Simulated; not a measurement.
# C2H2BrI: a spread of methods and bases

How do the results and run time of C2H2BrI respond when the settings are drawn wide?

Program: an electronic-structure code, Gaussian basis. Level of theory: the settings change from run to run. These are calculated values, not measurements.

### Step 1. The molecule

The geometry comes from an earlier relaxation with PBE0-D4 in a triple-zeta def2 set; it is a stationary point. I takes a core potential in def2 sets; no spin-orbit term is included.

SMILES `Br/C=C/I`, 6 atoms, charge 0, spin multiplicity 1.

Atoms are counted from 1 here; the program's logs count them from 0.

Bond lengths: Br1–C2 1.879 Å, C2–C3 1.319 Å, C2–H5 1.081 Å, C3–I4 2.072 Å, C3–H6 1.081 Å. Angles: Br1–C2–C3 121.6°, Br1–C2–H5 113.7°, C3–C2–H5 124.7°, C2–C3–I4 121.6°, C2–C3–H6 123.7°, I4–C3–H6 114.6°.

### Step 2. SVWN5/x2c-TZVPPall

Set apart from the defaults: multiplicity 3, atoms shaken by 0.03 Å, relativity set to none, the search for lower states set to light.

in.yaml reads:

```yaml
crystal:
  periodic: [false, false, false]
  atoms:
    - {symbol: Br, position_ang: [-0.980327, 1.595371, -1.398794]}
    - {symbol: C, position_ang: [0.171471, 0.293930, -0.618198]}
    - {symbol: C, position_ang: [-0.125657, -0.303590, 0.536823]}
    - {symbol: I, position_ang: [1.051502, -1.710101, 1.420022]}
    - {symbol: H, position_ang: [1.146732, 0.166105, -1.070416]}
    - {symbol: H, position_ang: [-1.061468, -0.108764, 1.072345]}
basis:
  gaussian: {orbitals: x2c-TZVPPall}
magnetization: {spin_polarized: true, initial_magnetization: 2}
hamiltonian: {xc: {name: SVWN5}, pseudopotentials: {relativity: none}}
scf: {lower_state_search: light}
```

Command:

```
dft run in.yaml --threads 4 --pin off --events-out ev --progress --plain --max-ram 10444MiB
```

The program printed:

```text
Functional definition: SVWN5
  name "SVWN5"
  cite "Dirac, Proc. Camb. Phil. Soc. 26, 376 (1930) doi:10.1017/S0305004100016108"
  cite "Slater, Phys. Rev. 81, 385 (1951) doi:10.1103/PhysRev.81.385"
  cite "Vosko, Wilk & Nusair, Can. J. Phys. 58, 1200 (1980) doi:10.1139/p80-159"
  exchange = slater_x
  correlation = vwn5_c
1347 factors; their error is unknown
mean field evaluation 1: about -255561.2624 eV, gradient 7.0e1 eV
mean field evaluation 2: about -255406.0672 eV, gradient 1.6e2 eV
mean field evaluation 4: about -255560.4545 eV, gradient 5.6e1 eV
mean field evaluation 8: about -255584.9959 eV, gradient 2.2e0 eV
mean field evaluation 16: about -255585.0102 eV, gradient 2.8e-2 eV
mean field evaluation 32: about -255585.0102 eV, gradient 5.8e-5 eV
mean field evaluation 64: about -255584.9947 eV, gradient 2.1e-1 eV
mean field -255585.01021907 eV, -9392.5758838087 hartree, gradient 3.8e-6 eV, S^2 2.003796; 6 other end points of the search recorded, 0 dependent functions left out
reference -255585.01024724 eV, -9392.5758848440 hartree; 52, 50 occupied and 146, 148 virtual orbitals, 1347 factors
WARN: the results are in doubt because the basis set is contracted for relativity, which is off
Total energy: -255585.01024724 eV, -9392.5758848440 hartree
In doubt: the basis set is contracted for relativity, which is off
```

Wall time 6.5 s (4 threads of Intel Xeon at 2.60GHz, shared host); peak memory 0.59 GiB.

⟨S²⟩ 2.004. The log holds a warning on this run.

### Step 3. wB97M-V/def2-TZVP

in.yaml reads:

```yaml
crystal:
  periodic: [false, false, false]
  atoms:
    - {symbol: Br, position_ang: [-0.965690, 1.605092, -1.364287]}
    - {symbol: C, position_ang: [0.160012, 0.325325, -0.572160]}
    - {symbol: C, position_ang: [-0.182495, -0.306920, 0.533390]}
    - {symbol: I, position_ang: [1.057878, -1.718230, 1.407737]}
    - {symbol: H, position_ang: [1.087099, 0.171940, -1.106715]}
    - {symbol: H, position_ang: [-1.114604, -0.141206, 1.055836]}
basis:
  gaussian: {orbitals: def2-TZVP}
hamiltonian: {xc: {name: wB97M-V}}
output: {forces: true}
```

The command is unchanged.

The program printed:

```text
Functional definition: wB97M-V
  name "wB97M-V"
  cite "Mardirossian & Head-Gordon, J. Chem. Phys. 144, 214110 (2016) doi:10.1063/1.4952647"
  cite "Becke, J. Chem. Phys. 107, 8554 (1997) doi:10.1063/1.475007"
  cite "Vydrov & Van Voorhis, J. Chem. Phys. 133, 244103 (2010) doi:10.1063/1.3521275"
  # Of w^i u^j: cxij and so on, Table III.
  parameter omega = 0.3/bohr
  parameter cx = 0.15
  parameter cx01 = 1.007
  parameter cx10 = 0.259
  parameter css00 = 0.443
  parameter css04 = -1.437
  parameter css10 = -4.535
  parameter css20 = -3.390
  parameter css43 = 4.278
  parameter cos00 = 1.000
  parameter cos10 = 1.358
  parameter cos20 = 2.924
  parameter cos21 = -8.812
  parameter cos60 = -1.390
  parameter cos61 = 9.142
  parameter b = 6.0
  parameter c = 0.01
  gx(w, u) = 1 - cx + cx01*u + cx10*w
  gss(w, u) = css00 + css04*u^4 + css10*w + css20*w^2 + css43*w^4*u^3
  gos(w, u) = cos00 + cos10*w + (cos20 + cos21*u)*w^2 + (cos60 + cos61*u)*w^6
  exchange = spin_sum(e_x_unif_sr(omega)*gx(b97_w, b97_u_x)) + cx*exact_x_sr(omega) + exact_x_lr(omega)
  correlation = spin_sum(e_c_pw_mod_same_spin*gss(b97_w, b97_u_same))
      + integral(e_c_pw_mod_opposite_spin*gos(b97_w_opposite, b97_u_opposite)) + vv10(b, c)
1245 factors; their error is unknown
241 factors; integrals over basis functions are off by at most 4.3e-5 eV
mean field evaluation 1: about -80246.4595 eV, gradient 2.8e1 eV
mean field evaluation 2: about -80246.9417 eV, gradient 2.3e1 eV
mean field evaluation 4: about -80248.2036 eV, gradient 1.3e0 eV
mean field evaluation 8: about -80248.2112 eV, gradient 6.1e-2 eV
mean field evaluation 16: about -80248.6183 eV, gradient 1.5e-4 eV
mean field -80248.61833187 eV, -2949.0823292291 hartree, gradient 3.2e-5 eV, S^2 0.000000; 0 other end points of the search recorded, 0 dependent functions left out
the calculation of the forces begins
reference -80248.61837199 eV, -2949.0823307036 hartree; 37, 37 occupied and 135, 135 virtual orbitals, 1245 factors
Total energy: -80248.61837199 eV, -2949.0823307036 hartree
Atom 0 at    -0.965690     1.605092    -1.364287 Å, force    -0.088883     0.092496    -0.051270 eV/Å
Atom 1 at     0.160012     0.325325    -0.572160 Å, force     0.067829    -0.129585     0.117230 eV/Å
Atom 2 at    -0.182495    -0.306920     0.533390 Å, force    -0.018526     0.066124    -0.072330 eV/Å
Atom 3 at     1.057878    -1.718230     1.407737 Å, force     0.043902    -0.038413     0.015776 eV/Å
Atom 4 at     1.087099     0.171940    -1.106715 Å, force    -0.046070    -0.014060     0.054869 eV/Å
Atom 5 at    -1.114604    -0.141206     1.055836 Å, force     0.041748     0.023437    -0.064275 eV/Å
Dipole moment:     0.035762    -0.040527     0.025016 e Å
```

Wall time 6 s (4 threads of Intel Xeon at 2.60GHz, shared host); peak memory 0.61 GiB.

Largest force 0.187 eV/Å, dipole 0.29 D.

### Step 4. revPBE/def2-mTZVP

This run has charge -1, multiplicity 2, density fitting with def2-universal-jkfit, D3(BJ) dispersion.

Edit in.yaml of step 3 so:

```diff
@@ -10,4 +10,5 @@
 basis:
-  gaussian: {orbitals: def2-TZVP}
-hamiltonian: {xc: {name: wB97M-V}}
-output: {forces: true}
+  gaussian: {orbitals: def2-mTZVP, fitting: {mean_field: def2-universal-jkfit}}
+total_charge: -1
+magnetization: {spin_polarized: true, initial_magnetization: 1}
+hamiltonian: {xc: {name: revPBE}, dispersion: d3bj}
```

The command is unchanged.

The program printed:

```text
Functional definition: revPBE
  name "revPBE"
  cite "Zhang & Yang, Phys. Rev. Lett. 80, 890 (1998) doi:10.1103/PhysRevLett.80.890"
  cite "Perdew, Burke & Ernzerhof, Phys. Rev. Lett. 77, 3865 (1996) doi:10.1103/PhysRevLett.77.3865"
  parameter kappa = 1.245
  parameter beta = 0.06672455060314922
  exchange = pbe_x(kappa = kappa, mu = beta*pi^2/3)
  correlation = pbe_c(beta = beta)
670 factors; integrals over basis functions are off by at most 3.1e-1 eV
mean field evaluation 1: about -80235.5356 eV, gradient 4.4e1 eV
mean field evaluation 2: about -80175.4113 eV, gradient 1.0e2 eV
mean field evaluation 4: about -80241.9373 eV, gradient 2.3e1 eV
mean field evaluation 8: about -80245.3088 eV, gradient 1.9e-1 eV
mean field evaluation 16: about -80245.3100 eV, gradient 3.2e-4 eV
mean field evaluation 32: about -80245.1942 eV, gradient 9.9e-1 eV
mean field -80245.31003111 eV, -2948.9607514185 hartree, gradient 9.0e-6 eV, S^2 0.751523; 4 other end points of the search recorded, 0 dependent functions left out
reference -80245.31007084 eV, -2948.9607528787 hartree; 38, 37 occupied and 78, 79 virtual orbitals, 670 factors
Total energy: -80245.71982112 eV, -2948.9758109237 hartree
```

Wall time 2 s (4 threads of Intel Xeon at 2.60GHz, shared host).

⟨S²⟩ 0.752.

### Step 5. wPBEh/def2-TZVPP

Edit in.yaml of step 4 so:

```diff
@@ -10,5 +10,4 @@
 basis:
-  gaussian: {orbitals: def2-mTZVP, fitting: {mean_field: def2-universal-jkfit}}
-total_charge: -1
-magnetization: {spin_polarized: true, initial_magnetization: 1}
-hamiltonian: {xc: {name: revPBE}, dispersion: d3bj}
+  gaussian: {orbitals: def2-TZVPP}
+hamiltonian: {xc: {name: wPBEh}}
+output: {forces: true}
```

The command is unchanged.

The program printed:

```text
Functional definition: wPBEh
  name "wPBEh"
  cite "Heyd, Scuseria & Ernzerhof, J. Chem. Phys. 118, 8207 (2003) doi:10.1063/1.1564060"
  cite "Krukau, Vydrov, Izmaylov & Scuseria, J. Chem. Phys. 125, 224106 (2006) doi:10.1063/1.2404663"
  cite "Heyd & Scuseria, J. Chem. Phys. 120, 7274 (2004) doi:10.1063/1.1668634"
  cite "Ernzerhof & Perdew, J. Chem. Phys. 109, 3313 (1998) doi:10.1063/1.476928"
  cite "Perdew, Burke & Ernzerhof, Phys. Rev. Lett. 77, 3865 (1996) doi:10.1103/PhysRevLett.77.3865"
  parent pbe
  parameter a = 0.25
  parameter omega = 0.11/bohr
  exchange = wpbe_x - a*pbe_x_sr(omega) + a*exact_x_sr(omega)
  correlation = pbe_c
1309 factors; their error is unknown
88 factors; integrals over basis functions are off by at most 6.1e-7 eV
mean field evaluation 1: about -80234.3063 eV, gradient 5.9e1 eV
mean field evaluation 2: about -80216.5573 eV, gradient 9.8e1 eV
mean field evaluation 4: about -80242.5341 eV, gradient 5.8e0 eV
mean field evaluation 8: about -80243.2952 eV, gradient 8.8e-1 eV
mean field evaluation 16: about -80243.2958 eV, gradient 3.4e-4 eV
mean field -80243.29575396 eV, -2948.8867280987 hartree, gradient 2.7e-5 eV, S^2 0.000000; 0 other end points of the search recorded, 0 dependent functions left out
the calculation of the forces begins
reference -80243.29578815 eV, -2948.8867293549 hartree; 37, 37 occupied and 151, 151 virtual orbitals, 1309 factors
Total energy: -80243.29578815 eV, -2948.8867293549 hartree
Atom 0 at    -0.965690     1.605092    -1.364287 Å, force    -0.032577     0.044177    -0.032333 eV/Å
Atom 1 at     0.160012     0.325325    -0.572160 Å, force     0.035118    -0.024293     0.004438 eV/Å
Atom 2 at    -0.182495    -0.306920     0.533390 Å, force    -0.043228     0.034610    -0.011163 eV/Å
Atom 3 at     1.057878    -1.718230     1.407737 Å, force     0.041734    -0.055479     0.039993 eV/Å
Atom 4 at     1.087099     0.171940    -1.106715 Å, force    -0.027573     0.002208     0.018734 eV/Å
Atom 5 at    -1.114604    -0.141206     1.055836 Å, force     0.026526    -0.001223    -0.019668 eV/Å
Dipole moment:     0.033092    -0.037738     0.023462 e Å
```

It took 3.1 s on 4 threads of Intel Xeon at 2.60GHz, shared host; peak memory 0.55 GiB.

Largest force 0.080 eV/Å, dipole 0.27 D.

### Step 6. PBE-QIDH/def2-SVPD

This run has unrestricted orbitals.

Edit in.yaml of step 5 so:

```diff
@@ -10,4 +10,5 @@
 basis:
-  gaussian: {orbitals: def2-TZVPP}
-hamiltonian: {xc: {name: wPBEh}}
+  gaussian: {orbitals: def2-SVPD}
+magnetization: {spin_polarized: true, initial_magnetization: 0}
+hamiltonian: {xc: {name: PBE-QIDH}}
 output: {forces: true}
```

The command is unchanged.

The program printed:

```text
Functional definition: PBE-QIDH
  name "PBE-QIDH"
  cite "Brémond, Sancho-García, Pérez-Jiménez & Adamo, J. Chem. Phys. 141, 031101 (2014) doi:10.1063/1.4890314"
  cite "Perdew, Burke & Ernzerhof, Phys. Rev. Lett. 77, 3865 (1996) doi:10.1103/PhysRevLett.77.3865"
  parameter a = 3^(-1/3)
  parameter c = 1/3
  exchange = (1 - a)*pbe_x + a*exact_x
  correlation = (1 - c)*pbe_c + c*(mp2_os + mp2_ss)
1398 factors; integrals over basis functions are off by at most 9.9e-4 eV
mean field evaluation 1: about -80207.7069 eV, gradient 1.2e1 eV
mean field evaluation 2: about -80207.7497 eV, gradient 1.2e1 eV
mean field evaluation 4: about -80208.6145 eV, gradient 2.3e0 eV
mean field evaluation 8: about -80208.6479 eV, gradient 1.3e-1 eV
mean field evaluation 16: about -80208.6480 eV, gradient 4.9e-5 eV
mean field -80208.64802347 eV, -2947.6134474883 hartree, gradient 4.6e-6 eV, S^2 0.000000; 2 other end points of the search recorded, 0 dependent functions left out
15 core orbitals not correlated: weight in the atoms' cores, before any rotation towards them, 1.000 or more for the frozen orbitals, at most 0.000 for the correlated occupied ones
reference -80208.64804547 eV, -2947.6134482966 hartree; 22, 22 occupied and 95, 95 virtual orbitals, 1398 factors
second order -19.78079549 eV of doubles, -0.00000000 eV of singles
the calculation of the forces begins
Total energy: -80215.24164396 eV, -2947.8557585720 hartree
Atom 0 at    -0.965690     1.605092    -1.364287 Å, force     0.016259    -0.020146     0.013635 eV/Å
Atom 1 at     0.160012     0.325325    -0.572160 Å, force    -0.095691     0.370516    -0.411979 eV/Å
Atom 2 at    -0.182495    -0.306920     0.533390 Å, force    -0.035801    -0.215031     0.311971 eV/Å
Atom 3 at     1.057878    -1.718230     1.407737 Å, force     0.120004    -0.146122     0.097258 eV/Å
Atom 4 at     1.087099     0.171940    -1.106715 Å, force     0.167231    -0.044780    -0.074154 eV/Å
Atom 5 at    -1.114604    -0.141206     1.055836 Å, force    -0.172003     0.055563     0.063270 eV/Å
Dipole moment:     0.036617    -0.044280     0.029283 e Å
```

Run time: 11 s. Hardware: 4 threads of Intel Xeon at 2.60GHz, shared host; peak memory 0.86 GiB.

Largest force 0.562 eV/Å, dipole 0.31 D, ⟨S²⟩ 0.000.

(Continued in part 2 of 2.)
